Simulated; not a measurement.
The system is LaSi3Rh.

```
La Rh Si
1.0
    -2.13487    2.13487    4.93463
     2.13487   -2.13487    4.93463
     2.13487    2.13487   -4.93463
La Rh Si
1 1 3
Cartesian
  0.0000 0.0000 9.8643
  0.0000 0.0000 6.4597
  0.0000 2.1349 2.5859
  2.1349 0.0000 2.5859
  0.0000 0.0000 4.0655
```

The cell is a database's computed one.

```yaml
Program: an electronic-structure code
Task: relaxation of cell and atoms
Functional: RPBE
Dispersion: D3(BJ)
Potentials_or_basis: built-in PAW
Cutoff: "420 eV (not typed: the program's choice for these potentials)"
k_mesh: 9 × 9 × 9
Occupations: fermi-dirac, width 0.05 eV
Spin: no spin polarisation
```

At the start: volume 17.99 Å³/atom.

Task: Where does the relaxation end?

Result: It ends after 6 steps and the volume is 14.80 Å³/atom (-17.7 %); space group I4mm (No. 107, to 0.05 Å).

Step by step:
```
step  energy change (eV)  largest force (eV/Å)  volume (Å³)
   1              0.0000                0.1983        89.96
   2             -1.4308                0.5351        77.65
   3             -1.5521                0.2705        73.86
   4             -1.5545                0.1049        74.03
   5             -1.5549                0.0015        74.01
   6             -1.5511                0.0007        74.01
```

Final structure:
```yaml
crystal:
  lattice:
    - [-1.99211, 1.99211, 4.66235]
    - [1.99211, -1.99211, 4.66235]
    - [1.99211, 1.99211, -4.66235]
  atoms:
    - { symbol: La, position: [0.00541, 0.00541, 0.00000] }
    - { symbol: Rh, position: [0.64749, 0.64749, 0.00000] }
    - { symbol: Si, position: [0.76592, 0.26592, 0.50000] }
    - { symbol: Si, position: [0.26592, 0.76592, 0.50000] }
    - { symbol: Si, position: [0.40526, 0.40526, 0.00000] }
```

Caveat: the volume moved by over 15 %; the plane-wave basis is chosen anew once the cell has moved, so the energies of steps on either side of that aren't comparable; the PAW data sets come from PBE, with cores solved anew for the run's functional, which leaves a small shift of forces and pressure.

Cost: the RPBE+D3(BJ) cell relaxation behind this (5 atoms in its input) took 41 s of wall time on 2 threads of Intel Xeon Platinum 8488C (Sapphire Rapids), with a peak memory of 0.55 GiB. The command was `dft run input.yaml --threads 2 --pin off --max-ram 5632MiB --backend cpu --events-out ev --progress --plain --runs-dir out`. The host was shared, and the program was a development build.
